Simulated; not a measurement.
# InH3 (triplet): correlated methods under varied settings at distance In1–H2 = 1.595 Å

Aim: run InH3 (triplet) at one geometry under a spread of methods and options, and see what each costs and gives.

Computed with an electronic-structure code, Gaussian basis. Level: the settings change from run to run.

32 further runs of the same task are left out: 6 for a known fault of the program, 20 that didn't finish, 6 set aside as unsound or not needed.

### 1 What is computed

The geometry derives from a PBE0/def2-TZVP stationary point (not a proven minimum). One bond is set to the value named and the two fragments are kept rigid. No spin-orbit coupling is included. Elements past krypton take def2 core potentials.

4 atoms, charge 0, spin multiplicity 3.

Atoms are counted from 1 here; the program's logs count them from 0.

Bond lengths: In1–H2 1.595 Å, H3–H4 0.769 Å.

### 2 MRCISD+Q(relaxed)(6,5)/def2-SVP

File in.yaml:

```yaml
crystal:
  periodic: [false, false, false]
  atoms:
    - {symbol: In, position_ang: [0.000000, 0.015639, -0.038648]}
    - {symbol: H, position_ang: [0.000000, -1.564681, -0.254549]}
    - {symbol: H, position_ang: [0.384545, -0.108435, 2.328556]}
    - {symbol: H, position_ang: [-0.384545, -0.108435, 2.328556]}
basis:
  gaussian: {orbitals: def2-SVP}
magnetization: {spin_polarized: false, initial_magnetization: 2}
correlation: {method: fic_mrcisd_q_relaxed, electrons: outside_noble_gas, active_space: {window: {electrons: 6, orbitals: 5}}}
```

Launch:

```console
$ dft run in.yaml --threads 1 --pin off --events-out ev --progress --plain --max-ram 2393MiB
```

Output:

```text
Functional definition: HF
  name "HF"
  cite "Fock, Z. Phys. 61, 126 (1930) doi:10.1007/BF01340294"
  parent pbe
[...]
494 factors; integrals over basis functions are off by at most 5.4e-4 eV
[...]
mean field -5192.99680630 eV, -190.8391126920 hartree, gradient 6.2e-7 eV, S^2 2.000000; 2 other end points of the search recorded, 0 dependent functions left out
reference -5192.99680630 eV, -190.8391126920 hartree; 13, 11 occupied and 28, 30 virtual orbitals, 494 factors
state -5193.49096153 eV, -190.8572725618 hartree
contracted CI cycle   1: correlation 0.00000000 eV, 0.0000000000 hartree, residual 9.57e0 eV
contracted CI cycle   2: correlation -1.60708274 eV, -0.0590592014 hartree, residual 1.89e0 eV
contracted CI cycle   3: correlation -1.68239561 eV, -0.0618268985 hartree, residual 7.75e-1 eV
contracted CI cycle   4: correlation -1.69463390 eV, -0.0622766470 hartree, residual 2.90e-1 eV
contracted CI cycle   5: correlation -1.69709299 eV, -0.0623670171 hartree, residual 1.49e-1 eV
contracted CI cycle   6: correlation -1.69763604 eV, -0.0623869739 hartree, residual 6.70e-2 eV
contracted CI cycle   7: correlation -1.69774558 eV, -0.0623909992 hartree, residual 2.82e-2 eV
contracted CI cycle   8: correlation -1.69776617 eV, -0.0623917560 hartree, residual 1.04e-2 eV
contracted CI cycle   9: correlation -1.69776912 eV, -0.0623918643 hartree, residual 4.50e-3 eV
contracted CI cycle  10: correlation -1.69776958 eV, -0.0623918814 hartree, residual 1.90e-3 eV
contracted CI cycle  11: correlation -1.69776968 eV, -0.0623918850 hartree, residual 7.08e-4 eV
state -5193.49096153 eV, -190.8572725618 hartree; corrected -5195.26837782 eV, -190.9225914055 hartree
state -5193.42163282 eV, -190.8547247784 hartree
contracted CI cycle   1: correlation 0.00000000 eV, 0.0000000000 hartree, residual 1.02e1 eV
contracted CI cycle   2: correlation -1.70231686 eV, -0.0625589907 hartree, residual 2.01e0 eV
contracted CI cycle   3: correlation -1.77308782 eV, -0.0651597756 hartree, residual 6.30e-1 eV
contracted CI cycle   4: correlation -1.78072080 eV, -0.0654402825 hartree, residual 2.13e-1 eV
contracted CI cycle   5: correlation -1.78177329 eV, -0.0654789608 hartree, residual 8.48e-2 eV
contracted CI cycle   6: correlation -1.78191691 eV, -0.0654842385 hartree, residual 3.44e-2 eV
contracted CI cycle   7: correlation -1.78194639 eV, -0.0654853221 hartree, residual 1.47e-2 eV
contracted CI cycle   8: correlation -1.78195111 eV, -0.0654854953 hartree, residual 5.32e-3 eV
contracted CI cycle   9: correlation -1.78195167 eV, -0.0654855161 hartree, residual 1.68e-3 eV
contracted CI cycle  10: correlation -1.78195173 eV, -0.0654855180 hartree, residual 5.51e-4 eV
state -5193.42163282 eV, -190.8547247784 hartree; corrected -5195.28106634 eV, -190.9230577000 hartree
state -5193.42163282 eV, -190.8547247784 hartree; corrected -5195.28106634 eV, -190.9230577000 hartree
the orbitals are reached from a further start. From the first start the search ends at -5193.49095788 eV, -190.8572724274 hartree
WARN: the results are in doubt because another end's mean lies 0.069 eV lower, and its corrected mean 0.013 eV higher
Total energy: -5195.28106634 eV, -190.9230577000 hartree
In doubt: another end's mean lies 0.069 eV lower, and its corrected mean 0.013 eV higher
```

Run time: 6.5 s. Hardware: 1 thread of AMD EPYC, shared host.

From the report: 48 determinants; active occupations 2.00, 1.97, 1.00, 1.00, 0.02. The program marks this result as in doubt; its last lines say why.

### 3 NEVPT2(14,9)/def2-SVP

in.yaml: that of step 2 with these lines changed.

```diff
@@ -10,2 +10,2 @@
 magnetization: {spin_polarized: false, initial_magnetization: 2}
-correlation: {method: fic_mrcisd_q_relaxed, electrons: outside_noble_gas, active_space: {window: {electrons: 6, orbitals: 5}}}
+correlation: {method: sc_nevpt2, electrons: valence, active_space: {window: {electrons: 14, orbitals: 9}, states: [{multiplicity: 3, weights: [1, 1, 1, 0.5]}]}}
```

Launched as before.

Output, shortened:

```text
Functional definition: HF
  name "HF"
  cite "Fock, Z. Phys. 61, 126 (1930) doi:10.1007/BF01340294"
  parent pbe
[...]
880 factors; integrals over basis functions are off by at most 1.3e-7 eV
[...]
mean field -5192.99686004 eV, -190.8391146668 hartree, gradient 4.4e-6 eV, S^2 2.000000; 2 other end points of the search recorded, 0 dependent functions left out
reference -5192.99686004 eV, -190.8391146668 hartree; 13, 11 occupied and 28, 30 virtual orbitals, 880 factors
state -5192.94558841 eV, -190.8372304693 hartree
state -5191.71638140 eV, -190.7920579446 hartree
state -5188.89763461 eV, -190.6884709107 hartree
state -5187.06910021 eV, -190.6212735112 hartree
state -5192.94558841 eV, -190.8372304693 hartree; corrected -5195.17460727 eV, -190.9191454013 hartree
state -5191.71638140 eV, -190.7920579446 hartree; corrected -5193.93684266 eV, -190.8736583911 hartree
state -5188.89763461 eV, -190.6884709107 hartree; corrected -5191.05923763 eV, -190.7679083564 hartree
state -5187.06910021 eV, -190.6212735112 hartree; corrected -5189.71208616 eV, -190.7184014531 hartree
Total energy: -5192.86478018 eV, -190.8342608215 hartree
```

It took 13 s on 1 thread of AMD EPYC, shared host.

From the report: 648 determinants; active occupations (of the averaged states) 2.00, 2.00, 2.00, 2.00, 2.00, 1.82, 0.88, 0.72, 0.58.

### 4 BCCD(T) on UHF/def2-SVP

File in.yaml:

```yaml
crystal:
  periodic: [false, false, false]
  atoms:
    - {symbol: In, position_ang: [0.000000, 0.015639, -0.038648]}
    - {symbol: H, position_ang: [0.000000, -1.564681, -0.254549]}
    - {symbol: H, position_ang: [0.384545, -0.108435, 2.328556]}
    - {symbol: H, position_ang: [-0.384545, -0.108435, 2.328556]}
basis:
  gaussian: {orbitals: def2-SVP, point_charges: [{charge: 1.00, position_ang: [3.440, -0.894, 0.653]}]}
magnetization: {spin_polarized: true, initial_magnetization: 2}
correlation: {method: bccd_t, electrons: outside_noble_gas}
accuracy: high
output: {forces: true}
```

The command is unchanged.

Output, shortened:

```text
Functional definition: HF
  name "HF"
  cite "Fock, Z. Phys. 61, 126 (1930) doi:10.1007/BF01340294"
  parent pbe
[...]
967 factors; integrals over basis functions are off by at most 2.4e-9 eV
[...]
mean field -5193.72768377 eV, -190.8659719433 hartree, gradient 1.9e-8 eV, S^2 2.008887; 1 other end points of the search recorded, 0 dependent functions left out
determinant -5193.72768377 eV, -190.8659719433 hartree, with singles and doubles -5195.91160281 eV, -190.9462294877 hartree
determinant -5191.61141921 eV, -190.7882006553 hartree, with singles and doubles -5193.86973957 eV, -190.8711923977 hartree
9 core orbitals not correlated: weight in the atoms' cores, before any rotation towards them, 0.992 or more for the frozen orbitals, at most 0.006 for the correlated occupied ones
reference -5193.72768377 eV, -190.8659719433 hartree; 4, 2 occupied and 28, 30 virtual orbitals, 967 factors
second order -1.62909279 eV of doubles, -0.00000000 eV of singles
cycle   1  -2.16058748 eV  change   -9.8e-2 eV  update   1.5e-2
[...]
cycle  22  -2.16583465 eV  change   3.2e-10 eV  update  2.8e-10
perturbative correction -0.02630998 eV, -0.0009668739 hartree
[...]
Total energy: -5195.91982839 eV, -190.9465317724 hartree
Atom 0 at     0.000000     0.015639    -0.038648 Å, force     0.684321     2.437365     0.218478 eV/Å
Atom 1 at     0.000000    -1.564681    -0.254549 Å, force    -0.009420    -2.557772    -0.271522 eV/Å
Atom 2 at     0.384545    -0.108435     2.328556 Å, force    -0.039067    -0.029476     0.112492 eV/Å
Atom 3 at    -0.384545    -0.108435     2.328556 Å, force    -0.079977    -0.008112     0.131514 eV/Å
Dipole moment:    -0.535790     0.149998     0.116214 e Å
```

Wall time 17 s (1 thread of AMD EPYC, shared host).

From the report: ⟨S²⟩ of the determinant 2.009 (pure triplet: 2.00); correlation -2.1921 eV; largest double amplitude 0.05.

### 5 MP2 on UHF/def2-SVP

File in.yaml:

```yaml
crystal:
  periodic: [false, false, false]
  atoms:
    - {symbol: In, position_ang: [0.000000, 0.015639, -0.038648]}
    - {symbol: H, position_ang: [0.000000, -1.564681, -0.254549]}
    - {symbol: H, position_ang: [0.384545, -0.108435, 2.328556]}
    - {symbol: H, position_ang: [-0.384545, -0.108435, 2.328556]}
basis:
  gaussian: {orbitals: def2-SVP}
magnetization: {spin_polarized: true, initial_magnetization: 2}
hamiltonian: {pseudopotentials: {relativity: none}}
correlation: {method: mp2, electrons: outside_noble_gas}
```

Same command.

Output:

```text
Functional definition: HF
  name "HF"
  cite "Fock, Z. Phys. 61, 126 (1930) doi:10.1007/BF01340294"
  parent pbe
  exchange = exact_x
  correlation = 0
494 factors; integrals over basis functions are off by at most 5.4e-4 eV
mean field evaluation 1: about -5192.1195 eV, gradient 6.9e0 eV
mean field evaluation 2: about -5192.1258 eV, gradient 6.9e0 eV
mean field evaluation 4: about -5193.0225 eV, gradient 1.0e0 eV
mean field evaluation 8: about -5193.0610 eV, gradient 8.9e-3 eV
mean field evaluation 16: about -5193.0587 eV, gradient 2.7e-1 eV
mean field -5193.06096800 eV, -190.8414705907 hartree, gradient 1.9e-6 eV, S^2 2.007360; 2 other end points of the search recorded, 0 dependent functions left out
9 core orbitals not correlated: weight in the atoms' cores, before any rotation towards them, 0.993 or more for the frozen orbitals, at most 0.006 for the correlated occupied ones
reference -5193.06096800 eV, -190.8414705907 hartree; 4, 2 occupied and 28, 30 virtual orbitals, 494 factors
second order -1.63605071 eV of doubles, -0.00000000 eV of singles
Total energy: -5194.69701871 eV, -190.9015943455 hartree
```

It took 2.7 s on 1 thread of AMD EPYC, shared host.

From the report: ⟨S²⟩ of the determinant 2.007 (pure triplet: 2.00).

### 6 NEVPT2(4,7)/def2-SVP

in.yaml: that of step 5 with these lines changed.

```diff
@@ -9,4 +9,5 @@
   gaussian: {orbitals: def2-SVP}
-magnetization: {spin_polarized: true, initial_magnetization: 2}
-hamiltonian: {pseudopotentials: {relativity: none}}
-correlation: {method: mp2, electrons: outside_noble_gas}
+magnetization: {spin_polarized: false, initial_magnetization: 2}
+correlation: {method: sc_nevpt2, electrons: outside_noble_gas, active_space: {window: {electrons: 4, orbitals: 7}}}
+accuracy: high
+scf: {lower_state_search: light}
```

The command is unchanged.

Output, shortened:

```text
Functional definition: HF
  name "HF"
  cite "Fock, Z. Phys. 61, 126 (1930) doi:10.1007/BF01340294"
  parent pbe
[...]
967 factors; integrals over basis functions are off by at most 2.4e-9 eV
[...]
mean field -5192.99686008 eV, -190.8391146681 hartree, gradient 1.2e-8 eV, S^2 2.000000; 2 other end points of the search recorded, 0 dependent functions left out
reference -5192.99686008 eV, -190.8391146681 hartree; 13, 11 occupied and 28, 30 virtual orbitals, 967 factors
state -5193.77463162 eV, -190.8676972452 hartree
state -5193.77463162 eV, -190.8676972452 hartree; corrected -5194.81872031 eV, -190.9060667967 hartree
state -5193.74219182 eV, -190.8665051046 hartree
state -5193.74219182 eV, -190.8665051046 hartree; corrected -5194.83015743 eV, -190.9064871032 hartree
state -5193.74219182 eV, -190.8665051046 hartree; corrected -5194.83015743 eV, -190.9064871032 hartree
WARN: the results are in doubt because another end's mean lies 0.032 eV lower, and its corrected mean 0.011 eV higher
Total energy: -5194.83015743 eV, -190.9064871032 hartree
In doubt: another end's mean lies 0.032 eV lower, and its corrected mean 0.011 eV higher
```

Run time: 26 s. Hardware: 1 thread of AMD EPYC, shared host.

From the report: 220 determinants; active occupations 1.96, 1.00, 1.00, 0.02, 0.01, 0.00, 0.00. Mind the lines of doubt at the end of the log.

### 7 CASSCF(2,7)/def2-SVP

in.yaml: that of step 6 with these lines changed.

```diff
@@ -10,4 +10,3 @@
 magnetization: {spin_polarized: false, initial_magnetization: 2}
-correlation: {method: sc_nevpt2, electrons: outside_noble_gas, active_space: {window: {electrons: 4, orbitals: 7}}}
+correlation: {active_space: {window: {electrons: 2, orbitals: 7}}}
 accuracy: high
-scf: {lower_state_search: light}
```

The command is unchanged.

Output:

```text
Functional definition: HF
  name "HF"
  cite "Fock, Z. Phys. 61, 126 (1930) doi:10.1007/BF01340294"
  parent pbe
  exchange = exact_x
  correlation = 0
967 factors; integrals over basis functions are off by at most 2.4e-9 eV
mean field evaluation 1: about -5192.1354 eV, gradient 7.8e0 eV
mean field evaluation 2: about -5192.1433 eV, gradient 7.9e0 eV
mean field evaluation 4: about -5192.9672 eV, gradient 1.2e0 eV
mean field evaluation 8: about -5192.9969 eV, gradient 1.2e-4 eV
mean field evaluation 16: about -5192.3241 eV, gradient 2.8e0 eV
mean field -5192.99686008 eV, -190.8391146681 hartree, gradient 1.2e-8 eV, S^2 2.000000; 2 other end points of the search recorded, 0 dependent functions left out
reference -5192.99686008 eV, -190.8391146681 hartree; 13, 11 occupied and 28, 30 virtual orbitals, 967 factors
state -5193.08628332 eV, -190.8424009119 hartree
Total energy: -5193.08628332 eV, -190.8424009119 hartree
```

Wall time 17 s (1 thread of AMD EPYC, shared host).

From the report: 49 determinants; active occupations 1.00, 1.00, 0.00, 0.00, 0.00, 0.00, 0.00.

### 8 NEVPT2(6,5)/def2-SVP

in.yaml: that of step 7 with these lines changed.

```diff
@@ -10,3 +10,2 @@
 magnetization: {spin_polarized: false, initial_magnetization: 2}
-correlation: {active_space: {window: {electrons: 2, orbitals: 7}}}
-accuracy: high
+correlation: {method: sc_nevpt2, electrons: outside_noble_gas, active_space: {window: {electrons: 6, orbitals: 5}}}
```

Launched as before.

Output, shortened:

```text
Functional definition: HF
  name "HF"
  cite "Fock, Z. Phys. 61, 126 (1930) doi:10.1007/BF01340294"
  parent pbe
[...]
494 factors; integrals over basis functions are off by at most 5.4e-4 eV
[...]
mean field -5192.99680630 eV, -190.8391126920 hartree, gradient 6.2e-7 eV, S^2 2.000000; 2 other end points of the search recorded, 0 dependent functions left out
reference -5192.99680630 eV, -190.8391126920 hartree; 13, 11 occupied and 28, 30 virtual orbitals, 494 factors
state -5193.49096153 eV, -190.8572725618 hartree
state -5193.49096153 eV, -190.8572725618 hartree; corrected -5194.60493116 eV, -190.8982101906 hartree
state -5193.42163282 eV, -190.8547247784 hartree
state -5193.42163282 eV, -190.8547247784 hartree; corrected -5194.59235580 eV, -190.8977480546 hartree
state -5193.49096153 eV, -190.8572725618 hartree; corrected -5194.60493116 eV, -190.8982101906 hartree
Total energy: -5194.60493116 eV, -190.8982101906 hartree
```

Wall time 4.2 s (1 thread of AMD EPYC, shared host).

From the report: 48 determinants; active occupations 2.00, 1.98, 1.00, 1.00, 0.02.

### 9 CCSD/def2-SVPD

File in.yaml:

```yaml
crystal:
  periodic: [false, false, false]
  atoms:
    - {symbol: In, position_ang: [0.000000, 0.015639, -0.038648]}
    - {symbol: H, position_ang: [0.000000, -1.564681, -0.254549]}
    - {symbol: H, position_ang: [0.384545, -0.108435, 2.328556]}
    - {symbol: H, position_ang: [-0.384545, -0.108435, 2.328556]}
basis:
  gaussian: {orbitals: def2-SVPD, point_charges: [{charge: 0.50, position_ang: [4.694, 0.133, 0.449]}]}
magnetization: {spin_polarized: true, initial_magnetization: 2}
hamiltonian: {xc: {name: PBE0}}
correlation: {method: ccsd, electrons: outside_noble_gas}
scf: {lower_state_search: light}
```

Launched as before.

Output, shortened:

```text
Functional definition: PBE0
  name "PBE0"
  cite "Adamo & Barone, J. Chem. Phys. 110, 6158 (1999) doi:10.1063/1.478522"
  cite "Perdew, Burke & Ernzerhof, Phys. Rev. Lett. 77, 3865 (1996) doi:10.1103/PhysRevLett.77.3865"
  parent pbe
[...]
665 factors; integrals over basis functions are off by at most 3.0e-4 eV
[...]
mean field -5219.16448751 eV, -191.8007572392 hartree, gradient 4.8e-6 eV, S^2 2.004097; 2 other end points of the search recorded, 0 dependent functions left out
9 core orbitals not correlated: weight in the atoms' cores, before any rotation towards them, 0.989 or more for the frozen orbitals, at most 0.008 for the correlated occupied ones
reference -5192.88875928 eV, -190.8351420373 hartree; 4, 2 occupied and 43, 45 virtual orbitals, 665 factors
second order -1.81481704 eV of doubles, -0.14048961 eV of singles
cycle   1  -2.34150643 eV  change   -3.9e-1 eV  update   5.0e-2
[...]
cycle  12  -2.49728781 eV  change   -2.0e-7 eV  update   3.4e-6
Total energy: -5195.38604710 eV, -190.9269156718 hartree
```

Wall time 9.5 s (1 thread of AMD EPYC, shared host).

From the report: ⟨S²⟩ of the determinant 2.004 (pure triplet: 2.00); correlation -2.4973 eV; T1 0.032; largest double amplitude 0.03. The orbitals are Kohn-Sham ones, so correlation energy and T1 don't compare with those on Hartree-Fock orbitals.

### 10 CCSDT on ROHF/def2-SVP

File in.yaml:

```yaml
crystal:
  periodic: [false, false, false]
  atoms:
    - {symbol: In, position_ang: [0.000000, 0.015639, -0.038648]}
    - {symbol: H, position_ang: [0.000000, -1.564681, -0.254549]}
    - {symbol: H, position_ang: [0.384545, -0.108435, 2.328556]}
    - {symbol: H, position_ang: [-0.384545, -0.108435, 2.328556]}
basis:
  gaussian: {orbitals: def2-SVP}
magnetization: {spin_polarized: false, initial_magnetization: 2}
correlation: {method: ccsdt, electrons: outside_noble_gas}
output: {forces: true}
```

Launched as before.

Output, shortened:

```text
Functional definition: HF
  name "HF"
  cite "Fock, Z. Phys. 61, 126 (1930) doi:10.1007/BF01340294"
  parent pbe
[...]
880 factors; integrals over basis functions are off by at most 1.3e-7 eV
[...]
mean field -5192.99686004 eV, -190.8391146668 hartree, gradient 4.4e-6 eV, S^2 2.000000; 3 other end points of the search recorded, 0 dependent functions left out
[...]
determinant -5192.99686004 eV, -190.8391146668 hartree, with singles and doubles -5195.22691179 eV, -190.9210675572 hartree
determinant -5191.74349346 eV, -190.7930542946 hartree, with singles and doubles -5194.00789986 eV, -190.8762696948 hartree
9 core orbitals not correlated: weight in the atoms' cores, before any rotation towards them, 0.994 or more for the frozen orbitals, at most 0.005 for the correlated occupied ones
reference -5192.99686004 eV, -190.8391146668 hartree; 4, 2 occupied and 28, 30 virtual orbitals, 880 factors
second order -1.64525830 eV of doubles, -0.01839252 eV of singles
cycle   1  -2.03845565 eV  change   -3.7e-1 eV  update   5.3e-2
[...]
cycle  14  -2.25168364 eV  change    7.4e-7 eV  update   2.7e-7
[...]
Total energy: -5195.24854369 eV, -190.9218625145 hartree
Atom 0 at     0.000000     0.015639    -0.038648 Å, force    -0.000000     2.526400     0.159958 eV/Å
Atom 1 at     0.000000    -1.564681    -0.254549 Å, force     0.000000    -2.506880    -0.326308 eV/Å
Atom 2 at     0.384545    -0.108435     2.328556 Å, force     0.143821    -0.009760     0.083175 eV/Å
Atom 3 at    -0.384545    -0.108435     2.328556 Å, force    -0.143821    -0.009760     0.083175 eV/Å
Dipole moment:     0.000000     0.069920     0.143626 e Å
```

Wall time 44 s (1 thread of AMD EPYC, shared host); peak memory 0.28 GiB.

From the report: correlation -2.2517 eV; T1 0.024; largest double amplitude 0.05.

### 11 The runs in one table

Where basis and cores are those of an earlier FCI/def2-SVP run (-5195.2441 eV), and the state is the same kind, the miss against it is given. † marks a result that the program doubts.

| level | correlated | functions | energy (eV) | from FCI (meV) | time |
| --- | --- | --- | --- | --- | --- |
| MRCISD+Q(relaxed)(6,5)/def2-SVP † | outside noble gas | 41 | -5195.2811 | -36.9 | 6.5 s |
| NEVPT2(14,9)/def2-SVP (mean of several states) | valence | 41 | -5192.8648 |  | 13 s |
| BCCD(T) on UHF/def2-SVP (beside a point charge) | outside noble gas | 41 | -5195.9198 |  | 17 s |
| MP2 on UHF/def2-SVP | outside noble gas | 41 | -5194.6970 |  | 2.7 s |
| NEVPT2(4,7)/def2-SVP † | outside noble gas | 41 | -5194.8302 | 414.0 | 26 s |
| CASSCF(2,7)/def2-SVP |  | 41 | -5193.0863 | 2157.8 | 17 s |
| NEVPT2(6,5)/def2-SVP | outside noble gas | 41 | -5194.6049 | 639.2 | 4.2 s |
| CCSD/def2-SVPD (beside a point charge, on PBE0 orbitals) | outside noble gas | 56 | -5195.3860 |  | 9.5 s |
| CCSDT on ROHF/def2-SVP | outside noble gas | 41 | -5195.2485 | -4.4 | 44 s |

### 12 Results

| quantity | value |
| --- | --- |
| runs | 9 |
| quickest | MP2 on UHF/def2-SVP, 2.7 s |
| slowest | CCSDT on ROHF/def2-SVP, 44 s |

In words: Total energies in different bases, with other cores or another treatment of relativity can't be set against each other. CCSDT on ROHF/def2-SVP took 16 times as long as MP2 on UHF/def2-SVP; the jobs differ in more than the method. Among the correlated runs with a miss given, it spans -37 to +639 meV. Hartree-Fock, CASSCF and CASCI lack dynamic correlation by design.
